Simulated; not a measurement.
# CH₃FOTe: one molecule under many settings

Aim: run CH₃FOTe under a spread of inputs, and see what each costs and gives.

Computed with an electronic-structure code, Gaussian basis. Level: the settings change from run to run.

**1. The molecule**

The geometry comes from an earlier relaxation with PBE0-D4 in a triple-zeta def2 set; it is a stationary point, not always the lowest conformer. Te takes a core potential in def2 sets; no spin-orbit term is included.

SMILES `OC(F)[TeH]`, 7 atoms, charge 0, spin multiplicity 1.

Atoms are counted from 1 here; the program's logs count them from 0.

Bond lengths: O1–C2 1.359 Å, O1–H5 0.965 Å, C2–F3 1.369 Å, C2–Te4 2.195 Å, C2–H6 1.089 Å, Te4–H7 1.656 Å. Angles: C2–O1–H5 109.1°, O1–C2–F3 111.5°, O1–C2–Te4 111.1°, O1–C2–H6 108.0°, F3–C2–Te4 108.2°, F3–C2–H6 108.2°, Te4–C2–H6 109.8°, C2–Te4–H7 92.8°.

Coordinates:

```xyz
7
charge 0, multiplicity 1
O     0.3690   -0.6315    1.3655
C     0.1122    0.2849    0.3957
F    -1.2128    0.6263    0.3654
Te    0.6677   -0.4844   -1.5835
H    -0.0721   -1.4601    1.1422
H     0.6893    1.1810    0.6177
H    -0.4920    0.4159   -2.3488
```

**2. PBE/def2-mTZVP**

Set apart from the defaults: atoms shaken by 0.08 Å, the search for lower states set to off.

Input file in.yaml:

```yaml
crystal:
  periodic: [false, false, false]
  atoms:
    - {symbol: O, position_ang: [0.409317, -0.694674, 1.265562]}
    - {symbol: C, position_ang: [0.288221, 0.247017, 0.385433]}
    - {symbol: F, position_ang: [-1.208342, 0.703344, 0.379664]}
    - {symbol: Te, position_ang: [0.637830, -0.514644, -1.623062]}
    - {symbol: H, position_ang: [-0.179191, -1.373540, 1.149015]}
    - {symbol: H, position_ang: [0.651330, 1.070398, 0.599215]}
    - {symbol: H, position_ang: [-0.536872, 0.396319, -2.359734]}
basis:
  gaussian: {orbitals: def2-mTZVP}
hamiltonian: {xc: {name: PBE}}
scf: {lower_state_search: off}
output: {forces: true}
```

Run with:

```bash
> dft run in.yaml --threads 2 --pin off --events-out ev --progress --plain --max-ram 4352MiB
```

Output:

```text
Functional definition: PBE
  name "PBE"
  cite "Perdew, Burke & Ernzerhof, Phys. Rev. Lett. 77, 3865 (1996) doi:10.1103/PhysRevLett.77.3865"
  parent pbe
  parameter kappa = 0.804
  parameter beta = 0.06672455060314922
  exchange = pbe_x(kappa = kappa, mu = beta*pi^2/3)
  correlation = pbe_c(beta = beta)
these checks for a lower state are left out or cut short: stability, starts, cluster_reference, orbital_swaps, neighbouring_geometries, increment
971 factors; their error is unknown
mean field evaluation 1: about -13130.6833 eV, gradient 6.0e1 eV
mean field evaluation 2: about -13100.7902 eV, gradient 1.3e2 eV
mean field evaluation 4: about -13137.0756 eV, gradient 1.4e1 eV
mean field evaluation 8: about -13137.4355 eV, gradient 1.1e-1 eV
mean field evaluation 16: about -13137.2888 eV, gradient 2.4e-4 eV
mean field -13137.28878419 eV, -482.7864580448 hartree, gradient 3.1e-6 eV, S^2 0.000000; 0 other end points of the search recorded, 0 dependent functions left out
the calculation of the forces begins
reference -13137.28881769 eV, -482.7864592759 hartree; 25, 25 occupied and 82, 82 virtual orbitals, 971 factors
Total energy: -13137.28881769 eV, -482.7864592759 hartree
Atom 0 at     0.409317    -0.694674     1.265562 Å, force     3.607868     1.885150     3.050065 eV/Å
Atom 1 at     0.288221     0.247017     0.385433 Å, force    -7.010145    -5.924714    -3.654280 eV/Å
Atom 2 at    -1.208342     0.703344     0.379664 Å, force     1.407811    -0.468824    -0.148959 eV/Å
Atom 3 at     0.637830    -0.514644    -1.623062 Å, force     0.493508    -0.293367    -0.453856 eV/Å
Atom 4 at    -0.179191    -1.373540     1.149015 Å, force    -2.737286    -3.263569    -0.914355 eV/Å
Atom 5 at     0.651330     1.070398     0.599215 Å, force     4.490516     7.798820     2.211569 eV/Å
Atom 6 at    -0.536872     0.396319    -2.359734 Å, force    -0.252272     0.266503    -0.090184 eV/Å
Dipole moment:     0.200932    -0.206989    -0.004181 e Å
Checks for a lower state left out: stability, starts, cluster_reference, orbital_swaps, neighbouring_geometries, increment
```

It took 0.8 s on 2 threads of AMD EPYC 9R14, shared host.

Largest force 9.879 eV/Å, dipole 1.39 D.

**3. wB97X/ANO-RCC-VTZP**

Set apart from the defaults: high accuracy.

Input file in.yaml:

```yaml
crystal:
  periodic: [false, false, false]
  atoms:
    - {symbol: O, position_ang: [0.368951, -0.631465, 1.365493]}
    - {symbol: C, position_ang: [0.112245, 0.284892, 0.395674]}
    - {symbol: F, position_ang: [-1.212752, 0.626327, 0.365405]}
    - {symbol: Te, position_ang: [0.667663, -0.484411, -1.583519]}
    - {symbol: H, position_ang: [-0.072133, -1.460141, 1.142186]}
    - {symbol: H, position_ang: [0.689295, 1.181006, 0.617739]}
    - {symbol: H, position_ang: [-0.491970, 0.415891, -2.348778]}
basis:
  gaussian: {orbitals: ANO-RCC-VTZP}
hamiltonian: {xc: {name: wB97X}}
accuracy: high
output: {forces: true}
```

The command is unchanged.

Output:

```text
Functional definition: wB97X
  name "wB97X"
  cite "Chai & Head-Gordon, J. Chem. Phys. 128, 084106 (2008) doi:10.1063/1.2834918"
  cite "Becke, J. Chem. Phys. 107, 8554 (1997) doi:10.1063/1.475007"
  parameter omega = 0.3/bohr
  parameter cx = 0.157706
  parameter cx1 = 0.726479
  parameter cx2 = 1.04760
  parameter cx3 = -5.70635
  parameter cx4 = 13.2794
  parameter css1 = -4.33879
  parameter css2 = 18.2308
  parameter css3 = -31.7430
  parameter css4 = 17.2901
  parameter cos1 = 2.37031
  parameter cos2 = -11.3995
  parameter cos3 = 6.58405
  parameter cos4 = -3.78132
  # The coefficients of nought are those of the uniform gas.
  exchange = spin_sum(e_x_unif_sr(omega)*poly(b97_u_x, 1 - cx, cx1, cx2, cx3, cx4)) + cx*exact_x_sr(omega)
      + exact_x_lr(omega)
  correlation = spin_sum(e_c_pw_same_spin*poly(b97_u_same, 1, css1, css2, css3, css4))
      + integral(e_c_pw_opposite_spin*poly(b97_u_opposite, 1, cos1, cos2, cos3, cos4))
3837 factors; integrals over basis functions are off by at most 4.9e-9 eV
522 factors; integrals over basis functions are off by at most 1.3e-9 eV
mean field evaluation 1: about -190726.0113 eV, gradient 4.5e1 eV
mean field evaluation 2: about -190725.8349 eV, gradient 4.9e1 eV
mean field evaluation 4: about -190729.1987 eV, gradient 1.5e0 eV
mean field evaluation 8: about -190729.3070 eV, gradient 1.1e-1 eV
mean field evaluation 16: about -190729.3070 eV, gradient 9.4e-5 eV
mean field -190729.30701002 eV, -7009.1727516508 hartree, gradient 6.9e-8 eV, S^2 0.000000; 0 other end points of the search recorded, 0 dependent functions left out
the calculation of the forces begins
reference -190729.30700431 eV, -7009.1727514408 hartree; 39, 39 occupied and 161, 161 virtual orbitals, 3837 factors
Total energy: -190729.30700431 eV, -7009.1727514408 hartree
Relativity: scalar
Atom 0 at     0.368951    -0.631465     1.365493 Å, force    -0.096186    -0.291392     0.126991 eV/Å
Atom 1 at     0.112245     0.284892     0.395674 Å, force     0.362142     0.093613    -0.393229 eV/Å
Atom 2 at    -1.212752     0.626327     0.365405 Å, force    -0.232113     0.058407     0.039199 eV/Å
Atom 3 at     0.667663    -0.484411    -1.583519 Å, force    -0.111162     0.097851     0.098604 eV/Å
Atom 4 at    -0.072133    -1.460141     1.142186 Å, force     0.091420     0.129506     0.073139 eV/Å
Atom 5 at     0.689295     1.181006     0.617739 Å, force    -0.072253    -0.045455     0.032023 eV/Å
Atom 6 at    -0.491970     0.415891    -2.348778 Å, force     0.058153    -0.042530     0.023274 eV/Å
Dipole moment:     0.087050    -0.112532    -0.092004 e Å
```

Wall time 3.7 min (2 threads of AMD EPYC 9R14, shared host); peak memory 1.9 GiB.

Largest force 0.543 eV/Å, dipole 0.81 D.

**4. PBE0/STO-3G**

Options: D3(BJ) with three-body dispersion, relativity set to scalar, the search for lower states set to off.

in.yaml, as its differences from that of step 3:

```diff
@@ -11,5 +11,5 @@
 basis:
-  gaussian: {orbitals: ANO-RCC-VTZP}
-hamiltonian: {xc: {name: wB97X}}
-accuracy: high
+  gaussian: {orbitals: STO-3G}
+hamiltonian: {xc: {name: PBE0}, dispersion: d3bjatm, pseudopotentials: {relativity: scalar}}
+scf: {lower_state_search: off}
 output: {forces: true}
```

The command is unchanged.

Output:

```text
Functional definition: PBE0
  name "PBE0"
  cite "Adamo & Barone, J. Chem. Phys. 110, 6158 (1999) doi:10.1063/1.478522"
  cite "Perdew, Burke & Ernzerhof, Phys. Rev. Lett. 77, 3865 (1996) doi:10.1103/PhysRevLett.77.3865"
  parent pbe
  parameter a = 0.25
  parameter kappa = 0.804
  parameter beta = 0.06672455060314922
  exchange = (1 - a)*pbe_x(kappa = kappa, mu = beta*pi^2/3) + a*exact_x
  correlation = pbe_c(beta = beta)
these checks for a lower state are left out or cut short: stability, starts, cluster_reference, orbital_swaps, neighbouring_geometries, increment
553 factors; integrals over basis functions are off by at most 3.5e-5 eV
mean field evaluation 1: about -187294.5751 eV, gradient 2.6e1 eV
mean field evaluation 2: about -187294.2615 eV, gradient 3.0e1 eV
mean field evaluation 4: about -187296.7962 eV, gradient 3.0e-1 eV
mean field evaluation 8: about -187296.7973 eV, gradient 1.9e-3 eV
mean field -187296.79730086 eV, -6883.0303464776 hartree, gradient 6.1e-6 eV, S^2 0.000000; 0 other end points of the search recorded, 0 dependent functions left out
the calculation of the forces begins
reference -187296.79731533 eV, -6883.0303470093 hartree; 39, 39 occupied and 6, 6 virtual orbitals, 553 factors
Total energy: -187296.91381791 eV, -6883.0346284002 hartree
Relativity: scalar
Atom 0 at     0.368951    -0.631465     1.365493 Å, force     2.565603     0.700804     3.760138 eV/Å
Atom 1 at     0.112245     0.284892     0.395674 Å, force    -0.722687     0.436381    -1.616303 eV/Å
Atom 2 at    -1.212752     0.626327     0.365405 Å, force    -1.778981     0.557564    -0.042093 eV/Å
Atom 3 at     0.667663    -0.484411    -1.583519 Å, force     0.396120    -0.216514    -1.509632 eV/Å
Atom 4 at    -0.072133    -1.460141     1.142186 Å, force    -1.543716    -2.283804    -1.039553 eV/Å
Atom 5 at     0.689295     1.181006     0.617739 Å, force     0.963113     0.892529     0.325748 eV/Å
Atom 6 at    -0.491970     0.415891    -2.348778 Å, force     0.120548    -0.086959     0.121695 eV/Å
Dipole moment:    -0.271527     0.079188     0.082306 e Å
Checks for a lower state left out: stability, starts, cluster_reference, orbital_swaps, neighbouring_geometries, increment
```

Wall time 0.55 s (2 threads of AMD EPYC 9R14, shared host).

Largest force 4.606 eV/Å, dipole 1.41 D.

**5. BHLYP/def2-mTZVP**

in.yaml, as its differences from that of step 4:

```diff
@@ -11,5 +11,4 @@
 basis:
-  gaussian: {orbitals: STO-3G}
-hamiltonian: {xc: {name: PBE0}, dispersion: d3bjatm, pseudopotentials: {relativity: scalar}}
-scf: {lower_state_search: off}
+  gaussian: {orbitals: def2-mTZVP}
+hamiltonian: {xc: {name: BHLYP}}
 output: {forces: true}
```

The command is unchanged.

Output:

```text
Functional definition: BHLYP
  name "BHLYP"
  cite "Becke, J. Chem. Phys. 98, 1372 (1993) doi:10.1063/1.464304"
  cite "Becke, Phys. Rev. A 38, 3098 (1988) doi:10.1103/PhysRevA.38.3098"
  cite "Lee, Yang & Parr, Phys. Rev. B 37, 785 (1988) doi:10.1103/PhysRevB.37.785"
  parameter a = 0.5
  exchange = (1 - a)*b88_x + a*exact_x
  correlation = lyp_c
1060 factors; integrals over basis functions are off by at most 1.3e-3 eV
mean field evaluation 1: about -13137.3813 eV, gradient 4.2e1 eV
mean field evaluation 2: about -13136.7720 eV, gradient 4.7e1 eV
mean field evaluation 4: about -13140.1654 eV, gradient 1.7e0 eV
mean field evaluation 8: about -13140.2307 eV, gradient 1.4e-1 eV
mean field evaluation 16: about -13140.2307 eV, gradient 6.1e-5 eV
mean field -13140.23072283 eV, -482.8945722956 hartree, gradient 6.1e-5 eV, S^2 0.000000; 0 other end points of the search recorded, 0 dependent functions left out
the calculation of the forces begins
reference -13140.23087155 eV, -482.8945777609 hartree; 25, 25 occupied and 82, 82 virtual orbitals, 1060 factors
Total energy: -13140.23087155 eV, -482.8945777609 hartree
Atom 0 at     0.368951    -0.631465     1.365493 Å, force    -0.244046    -0.218490    -0.198519 eV/Å
Atom 1 at     0.112245     0.284892     0.395674 Å, force     0.232290     0.326444     0.020733 eV/Å
Atom 2 at    -1.212752     0.626327     0.365405 Å, force     0.147327    -0.044884     0.063927 eV/Å
Atom 3 at     0.667663    -0.484411    -1.583519 Å, force    -0.002486     0.029447     0.022420 eV/Å
Atom 4 at    -0.072133    -1.460141     1.142186 Å, force     0.144416     0.255659     0.157136 eV/Å
Atom 5 at     0.689295     1.181006     0.617739 Å, force    -0.273243    -0.342475    -0.054952 eV/Å
Atom 6 at    -0.491970     0.415891    -2.348778 Å, force    -0.004258    -0.005701    -0.010746 eV/Å
Dipole moment:     0.106853    -0.122102    -0.105405 e Å
```

It took 1.8 s on 2 threads of AMD EPYC 9R14, shared host.

Largest force 0.442 eV/Å, dipole 0.93 D.

[end of part 1 of 2]
